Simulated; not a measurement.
# NaGeH (singlet): one geometry, many settings at distance Ge1–Na2 = 3.445 Å, part 2 of 2

Gaussian basis; the settings change from run to run. The steps go on from the part before.

### Step 7. MRCISD+Q(4,6)/6-31G

File in.yaml:

```yaml
crystal:
  periodic: [false, false, false]
  atoms:
    - {symbol: Ge, position_ang: [0.000000, -0.028804, 0.820447]}
    - {symbol: Na, position_ang: [0.000000, 0.021850, -2.624181]}
    - {symbol: H, position_ang: [0.000000, 1.577463, 0.726317]}
basis:
  gaussian: {orbitals: 6-31G}
hamiltonian: {pseudopotentials: {relativity: scalar}}
correlation: {method: fic_mrcisd_q, electrons: outside_noble_gas, active_space: {window: {electrons: 4, orbitals: 6}, states: [{multiplicity: 1, weights: [1, 1, 0.5]}]}}
accuracy: high
```

Command:

```sh
$ dft run in.yaml --threads 1 --pin off --events-out ev --progress --plain --max-ram 2393MiB
```

What it wrote, shortened:

```text
Functional definition: HF
  name "HF"
  cite "Fock, Z. Phys. 61, 126 (1930) doi:10.1007/BF01340294"
  parent pbe
[...]
726 factors; integrals over basis functions are off by at most 4.6e-9 eV
[...]
mean field -61360.50737495 eV, -2254.9570543836 hartree, gradient 2.5e-8 eV, S^2 0.000000; 6 other end points of the search recorded, 0 dependent functions left out; unrestricted orbitals would lower it
reference -61360.50737495 eV, -2254.9570543836 hartree; 22, 22 occupied and 22, 22 virtual orbitals, 726 factors
state -61361.55794372 eV, -2254.9956620740 hartree
state -61361.05900764 eV, -2254.9773265112 hartree
state -61359.48193502 eV, -2254.9193701613 hartree
contracted CI cycle   1: correlation 0.00000000 eV, 0.0000000000 hartree, residual 6.02e0 eV
contracted CI cycle   2: correlation -0.82269890 eV, -0.0302336270 hartree, residual 1.77e0 eV
[...]
contracted CI cycle  11: correlation -1.01753090 eV, -0.0373935710 hartree, residual 3.75e-4 eV
contracted CI cycle  12: correlation -1.01753091 eV, -0.0373935711 hartree, residual 1.67e-4 eV
contracted CI cycle  13: correlation -1.01753091 eV, -0.0373935712 hartree, residual 7.78e-5 eV
contracted CI cycle  14: correlation -1.01753091 eV, -0.0373935712 hartree, residual 3.55e-5 eV
contracted CI cycle  15: correlation -1.01753091 eV, -0.0373935712 hartree, residual 1.66e-5 eV
contracted CI cycle  16: correlation -1.01753091 eV, -0.0373935712 hartree, residual 6.87e-6 eV
state -61359.47130752 eV, -2254.9189796079 hartree; corrected -61360.53108833 eV, -2254.9579258343 hartree
state -61361.55794372 eV, -2254.9956620740 hartree; corrected -61362.50219919 eV, -2255.0303628223 hartree
state -61361.05900764 eV, -2254.9773265112 hartree; corrected -61362.00468551 eV, -2255.0120795319 hartree
state -61359.48193502 eV, -2254.9193701613 hartree; corrected -61360.55861463 eV, -2254.9589374070 hartree
[...]
Total energy: -61361.91447680 eV, -2255.0087644231 hartree
Relativity: scalar
```

It took 10 s on 1 thread of INTEL XEON PLATINUM 8581C at 2.10GHz, shared host.

From the report: 113 determinants; active occupations (of the averaged states) 1.97, 1.08, 0.75, 0.12, 0.05, 0.03.

### Step 8. MRCISD+Q(relaxed)(4,6)/6-31G

File in.yaml:

```yaml
crystal:
  periodic: [false, false, false]
  atoms:
    - {symbol: Ge, position_ang: [0.000000, -0.028804, 0.820447]}
    - {symbol: Na, position_ang: [0.000000, 0.021850, -2.624181]}
    - {symbol: H, position_ang: [0.000000, 1.577463, 0.726317]}
basis:
  gaussian: {orbitals: 6-31G}
hamiltonian: {pseudopotentials: {relativity: scalar}}
correlation: {method: fic_mrcisd_q_relaxed, electrons: outside_noble_gas, active_space: {window: {electrons: 4, orbitals: 6}, states: [{multiplicity: 1, weights: [0.5, 0.5, 0.5]}]}}
```

The command is unchanged.

What it wrote:

```text
Functional definition: HF
  name "HF"
  cite "Fock, Z. Phys. 61, 126 (1930) doi:10.1007/BF01340294"
  parent pbe
  exchange = exact_x
  correlation = 0
727 factors; integrals over basis functions are off by at most 2.2e-7 eV
mean field evaluation 1: about -61360.3635 eV, gradient 6.4e0 eV
mean field evaluation 2: about -61360.3827 eV, gradient 6.4e0 eV
mean field evaluation 4: about -61360.5032 eV, gradient 8.5e-1 eV
mean field evaluation 8: about -61360.5074 eV, gradient 2.1e-3 eV
mean field evaluation 16: about -61356.3074 eV, gradient 1.2e1 eV
mean field evaluation 32: about -61356.0764 eV, gradient 1.0e1 eV
mean field evaluation 64: about -61358.9232 eV, gradient 1.2e0 eV
mean field evaluation 96: about -61358.7661 eV, gradient 9.1e-5 eV
mean field -61360.50737490 eV, -2254.9570543818 hartree, gradient 2.7e-6 eV, S^2 0.000000; 6 other end points of the search recorded, 0 dependent functions left out; unrestricted orbitals would lower it
reference -61360.50737490 eV, -2254.9570543818 hartree; 22, 22 occupied and 22, 22 virtual orbitals, 727 factors
state -61361.55334195 eV, -2254.9954929620 hartree
state -61361.05015654 eV, -2254.9770012393 hartree
state -61359.50065516 eV, -2254.9200581139 hartree
contracted CI cycle   1: correlation 0.00000000 eV, 0.0000000000 hartree, residual 6.03e0 eV
contracted CI cycle   2: correlation -0.82543735 eV, -0.0303342631 hartree, residual 1.79e0 eV
contracted CI cycle   3: correlation -0.90103236 eV, -0.0331123285 hartree, residual 8.05e-1 eV
contracted CI cycle   4: correlation -0.91830706 eV, -0.0337471618 hartree, residual 3.89e-1 eV
contracted CI cycle   5: correlation -0.92257471 eV, -0.0339039951 hartree, residual 1.99e-1 eV
contracted CI cycle   6: correlation -0.92366177 eV, -0.0339439440 hartree, residual 8.63e-2 eV
contracted CI cycle   7: correlation -0.92388671 eV, -0.0339522105 hartree, residual 4.23e-2 eV
contracted CI cycle   8: correlation -0.92393359 eV, -0.0339539332 hartree, residual 1.78e-2 eV
contracted CI cycle   9: correlation -0.92394281 eV, -0.0339542720 hartree, residual 8.11e-3 eV
contracted CI cycle  10: correlation -0.92394483 eV, -0.0339543461 hartree, residual 3.75e-3 eV
contracted CI cycle  11: correlation -0.92394528 eV, -0.0339543627 hartree, residual 1.90e-3 eV
contracted CI cycle  12: correlation -0.92394539 eV, -0.0339543666 hartree, residual 9.93e-4 eV
state -61361.55334195 eV, -2254.9954929620 hartree; corrected -61362.51229298 eV, -2255.0307337623 hartree
contracted CI cycle   1: correlation 0.00000000 eV, 0.0000000000 hartree, residual 6.03e0 eV
contracted CI cycle   2: correlation -0.83557820 eV, -0.0307069324 hartree, residual 1.70e0 eV
contracted CI cycle   3: correlation -0.90884134 eV, -0.0333993033 hartree, residual 7.18e-1 eV
contracted CI cycle   4: correlation -0.92256402 eV, -0.0339036025 hartree, residual 3.02e-1 eV
contracted CI cycle   5: correlation -0.92506228 eV, -0.0339954116 hartree, residual 1.34e-1 eV
contracted CI cycle   6: correlation -0.92556408 eV, -0.0340138524 hartree, residual 5.93e-2 eV
contracted CI cycle   7: correlation -0.92568266 eV, -0.0340182102 hartree, residual 3.33e-2 eV
contracted CI cycle   8: correlation -0.92571573 eV, -0.0340194258 hartree, residual 1.49e-2 eV
contracted CI cycle   9: correlation -0.92572376 eV, -0.0340197208 hartree, residual 7.35e-3 eV
contracted CI cycle  10: correlation -0.92572579 eV, -0.0340197954 hartree, residual 3.97e-3 eV
contracted CI cycle  11: correlation -0.92572627 eV, -0.0340198128 hartree, residual 1.96e-3 eV
contracted CI cycle  12: correlation -0.92572638 eV, -0.0340198170 hartree, residual 8.66e-4 eV
state -61361.05015654 eV, -2254.9770012393 hartree; corrected -61362.01213077 eV, -2255.0123531402 hartree
contracted CI cycle   1: correlation 0.00000000 eV, 0.0000000000 hartree, residual 6.11e0 eV
contracted CI cycle   2: correlation -0.89808673 eV, -0.0330040786 hartree, residual 1.87e0 eV
contracted CI cycle   3: correlation -0.99406011 eV, -0.0365310354 hartree, residual 9.23e-1 eV
contracted CI cycle   4: correlation -1.01413873 eV, -0.0372689109 hartree, residual 5.17e-1 eV
contracted CI cycle   5: correlation -1.02512593 eV, -0.0376726832 hartree, residual 4.12e-1 eV
contracted CI cycle   6: correlation -0.91709096 eV, -0.0337024713 hartree, residual 4.64e0 eV
contracted CI cycle   7: correlation -1.02546400 eV, -0.0376851069 hartree, residual 3.28e-1 eV
contracted CI cycle   8: correlation -1.02879113 eV, -0.0378073766 hartree, residual 1.83e-1 eV
contracted CI cycle   9: correlation -1.03385161 eV, -0.0379933457 hartree, residual 5.59e-1 eV
contracted CI cycle  10: correlation -1.02645146 eV, -0.0377213954 hartree, residual 3.02e-1 eV
contracted CI cycle  11: correlation -1.03094425 eV, -0.0378865022 hartree, residual 2.17e-1 eV
contracted CI cycle  12: correlation -1.03378579 eV, -0.0379909270 hartree, residual 1.97e-1 eV
contracted CI cycle  13: correlation -1.04165102 eV, -0.0382799691 hartree, residual 8.67e-1 eV
contracted CI cycle  14: correlation -1.03274186 eV, -0.0379525634 hartree, residual 2.04e-1 eV
contracted CI cycle  15: correlation -1.03494131 eV, -0.0380333917 hartree, residual 1.59e-1 eV
contracted CI cycle  16: correlation -1.03614185 eV, -0.0380775107 hartree, residual 1.17e-1 eV
contracted CI cycle  17: correlation -1.03729422 eV, -0.0381198594 hartree, residual 1.89e-1 eV
contracted CI cycle  18: correlation -1.03618585 eV, -0.0380791276 hartree, residual 1.17e-1 eV
contracted CI cycle  19: correlation -1.03656519 eV, -0.0380930681 hartree, residual 6.84e-2 eV
contracted CI cycle  20: correlation -1.03670171 eV, -0.0380980850 hartree, residual 3.98e-2 eV
contracted CI cycle  21: correlation -1.03683021 eV, -0.0381028073 hartree, residual 5.58e-2 eV
contracted CI cycle  22: correlation -1.03670796 eV, -0.0380983149 hartree, residual 4.00e-2 eV
contracted CI cycle  23: correlation -1.03676402 eV, -0.0381003752 hartree, residual 2.01e-2 eV
contracted CI cycle  24: correlation -1.03677720 eV, -0.0381008595 hartree, residual 1.10e-2 eV
contracted CI cycle  25: correlation -1.03678927 eV, -0.0381013029 hartree, residual 2.01e-2 eV
contracted CI cycle  26: correlation -1.03677508 eV, -0.0381007813 hartree, residual 1.52e-2 eV
contracted CI cycle  27: correlation -1.03678184 eV, -0.0381010300 hartree, residual 6.01e-3 eV
contracted CI cycle  28: correlation -1.03678363 eV, -0.0381010957 hartree, residual 4.59e-3 eV
contracted CI cycle  29: correlation -1.03679486 eV, -0.0381015083 hartree, residual 6.16e-2 eV
contracted CI cycle  30: correlation -1.03678269 eV, -0.0381010611 hartree, residual 4.98e-3 eV
contracted CI cycle  31: correlation -1.03678390 eV, -0.0381011056 hartree, residual 3.68e-3 eV
contracted CI cycle  32: correlation -1.03678475 eV, -0.0381011367 hartree, residual 3.25e-3 eV
contracted CI cycle  33: correlation -1.03678941 eV, -0.0381013081 hartree, residual 2.92e-2 eV
contracted CI cycle  34: correlation -1.03678468 eV, -0.0381011343 hartree, residual 2.89e-3 eV
contracted CI cycle  35: correlation -1.03678499 eV, -0.0381011457 hartree, residual 2.58e-3 eV
contracted CI cycle  36: correlation -1.03678527 eV, -0.0381011557 hartree, residual 1.68e-3 eV
contracted CI cycle  37: correlation -1.03678562 eV, -0.0381011688 hartree, residual 3.60e-3 eV
contracted CI cycle  38: correlation -1.03678529 eV, -0.0381011567 hartree, residual 1.62e-3 eV
contracted CI cycle  39: correlation -1.03678539 eV, -0.0381011602 hartree, residual 8.69e-4 eV
contracted CI cycle  40: correlation -1.03678541 eV, -0.0381011610 hartree, residual 5.37e-4 eV
contracted CI cycle  41: correlation -1.03678544 eV, -0.0381011622 hartree, residual 1.01e-3 eV
contracted CI cycle  42: correlation -1.03678541 eV, -0.0381011610 hartree, residual 6.16e-4 eV
contracted CI cycle  43: correlation -1.03678542 eV, -0.0381011614 hartree, residual 2.89e-4 eV
state -61359.50065516 eV, -2254.9200581139 hartree; corrected -61360.62522193 eV, -2254.9613851804 hartree
state -61361.46258868 eV, -2254.9921578408 hartree
state -61360.94205160 eV, -2254.9730284559 hartree
state -61359.49442677 eV, -2254.9198292248 hartree
contracted CI cycle   1: correlation 0.00000000 eV, 0.0000000000 hartree, residual 6.58e0 eV
contracted CI cycle   2: correlation -0.92170023 eV, -0.0338718587 hartree, residual 1.69e0 eV
contracted CI cycle   3: correlation -0.99617745 eV, -0.0366088461 hartree, residual 6.75e-1 eV
contracted CI cycle   4: correlation -1.00797350 eV, -0.0370423427 hartree, residual 3.53e-1 eV
contracted CI cycle   5: correlation -1.01114695 eV, -0.0371589650 hartree, residual 1.29e-1 eV
contracted CI cycle   6: correlation -1.01156722 eV, -0.0371744097 hartree, residual 4.65e-2 eV
contracted CI cycle   7: correlation -1.01162746 eV, -0.0371766233 hartree, residual 1.90e-2 eV
contracted CI cycle   8: correlation -1.01163657 eV, -0.0371769584 hartree, residual 7.96e-3 eV
contracted CI cycle   9: correlation -1.01163825 eV, -0.0371770201 hartree, residual 3.55e-3 eV
contracted CI cycle  10: correlation -1.01163862 eV, -0.0371770335 hartree, residual 1.59e-3 eV
contracted CI cycle  11: correlation -1.01163870 eV, -0.0371770367 hartree, residual 7.97e-4 eV
state -61361.46258868 eV, -2254.9921578408 hartree; corrected -61362.51222922 eV, -2255.0307314193 hartree
contracted CI cycle   1: correlation 0.00000000 eV, 0.0000000000 hartree, residual 6.59e0 eV
contracted CI cycle   2: correlation -0.93228232 eV, -0.0342607434 hartree, residual 1.68e0 eV
contracted CI cycle   3: correlation -1.01142119 eV, -0.0371690431 hartree, residual 6.66e-1 eV
contracted CI cycle   4: correlation -1.02375811 eV, -0.0376224166 hartree, residual 3.13e-1 eV
contracted CI cycle   5: correlation -1.02641485 eV, -0.0377200499 hartree, residual 1.22e-1 eV
contracted CI cycle   6: correlation -1.02686734 eV, -0.0377366788 hartree, residual 5.62e-2 eV
contracted CI cycle   7: correlation -1.02697830 eV, -0.0377407565 hartree, residual 3.13e-2 eV
contracted CI cycle   8: correlation -1.02701208 eV, -0.0377419977 hartree, residual 1.42e-2 eV
contracted CI cycle   9: correlation -1.02701850 eV, -0.0377422337 hartree, residual 6.63e-3 eV
contracted CI cycle  10: correlation -1.02701988 eV, -0.0377422844 hartree, residual 3.21e-3 eV
contracted CI cycle  11: correlation -1.02702019 eV, -0.0377422957 hartree, residual 1.48e-3 eV
contracted CI cycle  12: correlation -1.02702025 eV, -0.0377422981 hartree, residual 6.21e-4 eV
state -61360.94205160 eV, -2254.9730284559 hartree; corrected -61362.01085922 eV, -2255.0123064115 hartree
contracted CI cycle   1: correlation 0.00000000 eV, 0.0000000000 hartree, residual 6.57e0 eV
contracted CI cycle   2: correlation -0.91383800 eV, -0.0335829271 hartree, residual 1.67e0 eV
contracted CI cycle   3: correlation -0.99524759 eV, -0.0365746742 hartree, residual 7.63e-1 eV
contracted CI cycle   4: correlation -1.00769787 eV, -0.0370322136 hartree, residual 4.67e-1 eV
contracted CI cycle   5: correlation -1.04584972 eV, -0.0384342684 hartree, residual 1.65e0 eV
contracted CI cycle   6: correlation -1.00864552 eV, -0.0370670393 hartree, residual 4.15e-1 eV
contracted CI cycle   7: correlation -1.01473326 eV, -0.0372907595 hartree, residual 2.30e-1 eV
contracted CI cycle   8: correlation -1.01696988 eV, -0.0373729536 hartree, residual 2.14e-1 eV
contracted CI cycle   9: correlation -1.01897478 eV, -0.0374466324 hartree, residual 2.25e-1 eV
contracted CI cycle  10: correlation -1.02152387 eV, -0.0375403099 hartree, residual 1.94e-1 eV
contracted CI cycle  11: correlation -1.02720605 eV, -0.0377491261 hartree, residual 6.81e-1 eV
contracted CI cycle  12: correlation -1.02177909 eV, -0.0375496890 hartree, residual 1.57e-1 eV
contracted CI cycle  13: correlation -1.02240223 eV, -0.0375725889 hartree, residual 1.10e-1 eV
contracted CI cycle  14: correlation -1.02276457 eV, -0.0375859047 hartree, residual 6.22e-2 eV
contracted CI cycle  15: correlation -1.02289766 eV, -0.0375907957 hartree, residual 3.24e-2 eV
contracted CI cycle  16: correlation -1.02293109 eV, -0.0375920241 hartree, residual 1.75e-2 eV
contracted CI cycle  17: correlation -1.02293904 eV, -0.0375923162 hartree, residual 1.16e-2 eV
contracted CI cycle  18: correlation -1.02294321 eV, -0.0375924696 hartree, residual 7.67e-3 eV
contracted CI cycle  19: correlation -1.02294515 eV, -0.0375925409 hartree, residual 4.12e-3 eV
contracted CI cycle  20: correlation -1.02294573 eV, -0.0375925623 hartree, residual 2.14e-3 eV
contracted CI cycle  21: correlation -1.02294666 eV, -0.0375925964 hartree, residual 1.27e-2 eV
contracted CI cycle  22: correlation -1.02294560 eV, -0.0375925575 hartree, residual 2.56e-3 eV
contracted CI cycle  23: correlation -1.02294582 eV, -0.0375925654 hartree, residual 1.26e-3 eV
contracted CI cycle  24: correlation -1.02294587 eV, -0.0375925675 hartree, residual 6.99e-4 eV
state -61359.49442677 eV, -2254.9198292248 hartree; corrected -61360.57534339 eV, -2254.9595521777 hartree
state -61361.55334195 eV, -2254.9954929620 hartree; corrected -61362.51229298 eV, -2255.0307337623 hartree
state -61361.05015654 eV, -2254.9770012393 hartree; corrected -61362.01213077 eV, -2255.0123531402 hartree
state -61359.50065516 eV, -2254.9200581139 hartree; corrected -61360.62522193 eV, -2254.9613851804 hartree
2 active orbitals were swapped for others, from the solution at -61360.63300545 eV, -2254.9616712193 hartree to that at -61360.70137860 eV, -2254.9641838865 hartree; typed "places" are swapped only where nearly empty or full, and so, without "given_window_search", are "orbital_numbers", "shells" and a window whose orbitals a file names under [Active]
Total energy: -61361.71654856 eV, -2255.0014906943 hartree
Relativity: scalar
```

Run time: 9 s. Hardware: 1 thread of INTEL XEON PLATINUM 8581C at 2.10GHz, shared host.

From the report: 113 determinants; active occupations (of the averaged states) 1.97, 0.92, 0.90, 0.11, 0.07, 0.03.

### Step 9. CASSCF(4,9)/6-31G

File in.yaml:

```yaml
crystal:
  periodic: [false, false, false]
  atoms:
    - {symbol: Ge, position_ang: [0.000000, -0.028804, 0.820447]}
    - {symbol: Na, position_ang: [0.000000, 0.021850, -2.624181]}
    - {symbol: H, position_ang: [0.000000, 1.577463, 0.726317]}
basis:
  gaussian: {orbitals: 6-31G, fitting: {mean_field: def2-universal-jkfit}}
correlation: {active_space: {window: {electrons: 4, orbitals: 9}, states: [{multiplicity: 1, weights: [0.5, 1, 1, 0.5]}], root: 3}}
output: {forces: true}
```

Same command.

What it wrote, shortened:

```text
Functional definition: HF
  name "HF"
  cite "Fock, Z. Phys. 61, 126 (1930) doi:10.1007/BF01340294"
  parent pbe
[...]
396 factors; integrals over basis functions are off by at most 1.0e-1 eV
[...]
mean field -60882.47572841 eV, -2237.3897153950 hartree, gradient 1.0e-6 eV, S^2 0.000000; 7 other end points of the search recorded, 0 dependent functions left out
reference -60882.47572841 eV, -2237.3897153950 hartree; 22, 22 occupied and 22, 22 virtual orbitals, 396 factors
state -60883.61881863 eV, -2237.4317231857 hartree
state -60883.11085890 eV, -2237.4130560097 hartree
state -60881.84726338 eV, -2237.3666197309 hartree
state -60881.72206779 eV, -2237.3620188781 hartree
[...]
Total energy: -60881.72206779 eV, -2237.3620188781 hartree
Atom 0 at     0.000000    -0.028804     0.820447 Å, force     0.000000    -0.498523    -0.100538 eV/Å
Atom 1 at     0.000000     0.021850    -2.624181 Å, force    -0.000000    -0.034659     0.059328 eV/Å
Atom 2 at     0.000000     1.577463     0.726317 Å, force    -0.000000     0.533182     0.041210 eV/Å
Dipole moment:     0.000000     0.044799    -0.397200 e Å
```

Run time: 11 s. Hardware: 1 thread of INTEL XEON PLATINUM 8581C at 2.10GHz, shared host.

From the report: 1,296 determinants; active occupations (of the averaged states) 1.96, 0.82, 0.68, 0.45, 0.03, 0.03, 0.02, 0.01, 0.00.

### Step 10. CCSD on UHF/6-31G

File in.yaml:

```yaml
crystal:
  periodic: [false, false, false]
  atoms:
    - {symbol: Ge, position_ang: [0.000000, -0.028804, 0.820447]}
    - {symbol: Na, position_ang: [0.000000, 0.021850, -2.624181]}
    - {symbol: H, position_ang: [0.000000, 1.577463, 0.726317]}
basis:
  gaussian: {orbitals: 6-31G}
magnetization: {spin_polarized: true, initial_magnetization: 0}
hamiltonian: {pseudopotentials: {relativity: none}}
correlation: {method: ccsd, electrons: all}
accuracy: high
scf: {omitted_lower_state_checks: [cluster_reference]}
```

Same command.

What it wrote, shortened:

```text
Functional definition: HF
  name "HF"
  cite "Fock, Z. Phys. 61, 126 (1930) doi:10.1007/BF01340294"
  parent pbe
[...]
727 factors; integrals over basis functions are off by at most 4.6e-9 eV
[...]
mean field -60882.77052531 eV, -2237.4005489811 hartree, gradient 6.6e-8 eV, S^2 0.887160; 20 other end points of the search recorded, 0 dependent functions left out
reference -60882.77052531 eV, -2237.4005489811 hartree; 22, 22 occupied and 22, 22 virtual orbitals, 727 factors
second order -6.75488764 eV of doubles, -0.00000000 eV of singles
cycle   1  -6.30966015 eV  change    4.5e-1 eV  update   7.1e-2
[...]
cycle  63  -6.76733553 eV  change   -1.4e-9 eV  update   2.8e-9
Total energy: -60889.53786084 eV, -2237.6492439749 hartree
Checks for a lower state left out: cluster_reference
```

It took 24 s on 1 thread of INTEL XEON PLATINUM 8581C at 2.10GHz, shared host.

From the report: ⟨S²⟩ of the determinant 0.887 (pure singlet: 0.00); correlation -6.7673 eV; T1 0.094; largest double amplitude 0.18. The determinant of CCSD (⟨S²⟩ 0.89) is far from a pure spin state, so its energy mixes those of several spin states; that is harmless only where they are near-degenerate.

### Step 11. The runs in one table

```csv
level,correlated,functions,energy (eV),time
"MRCISD+Q(relaxed)(2,8)/6-31G (lowest root of an average)",outside noble gas,44,-60884.4744,13 s
MP2 on UHF/6-31G*,outside noble gas,56,-60885.9749,7 s
CISD/STO-3G,valence,28,-60192.5243,0.69 s
MP2 on RHF/6-31G,all,44,-60889.5466,0.39 s
"MRCISD+Q(4,3)/6-31G (mean of several states)",outside noble gas,44,-60883.6250,1.3 s
"MRCISD+Q(4,6)/6-31G (mean of several states, relativity set)",outside noble gas,44,-61361.9145,10 s
"MRCISD+Q(relaxed)(4,6)/6-31G (mean of several states, relativity set)",outside noble gas,44,-61361.7165,9 s
"CASSCF(4,9)/6-31G (excited root 3 of an average)",,44,-60881.7221,11 s
CCSD on UHF/6-31G,all,44,-60889.5379,24 s
```

### Step 12. What came out

What follows sums up all 2 parts.

| quantity | value |
| --- | --- |
| runs | 9 |
| quickest | MP2 on RHF/6-31G, 0.39 s |
| slowest | CCSD on UHF/6-31G, 24 s |

**Reading.** CCSD on UHF/6-31G took 62 times as long as MP2 on RHF/6-31G; the jobs differ in more than the method.

Hardware for the timed runs behind this: one thread of Intel Xeon Platinum 8581C. The machines were shared, and the program was a development build.
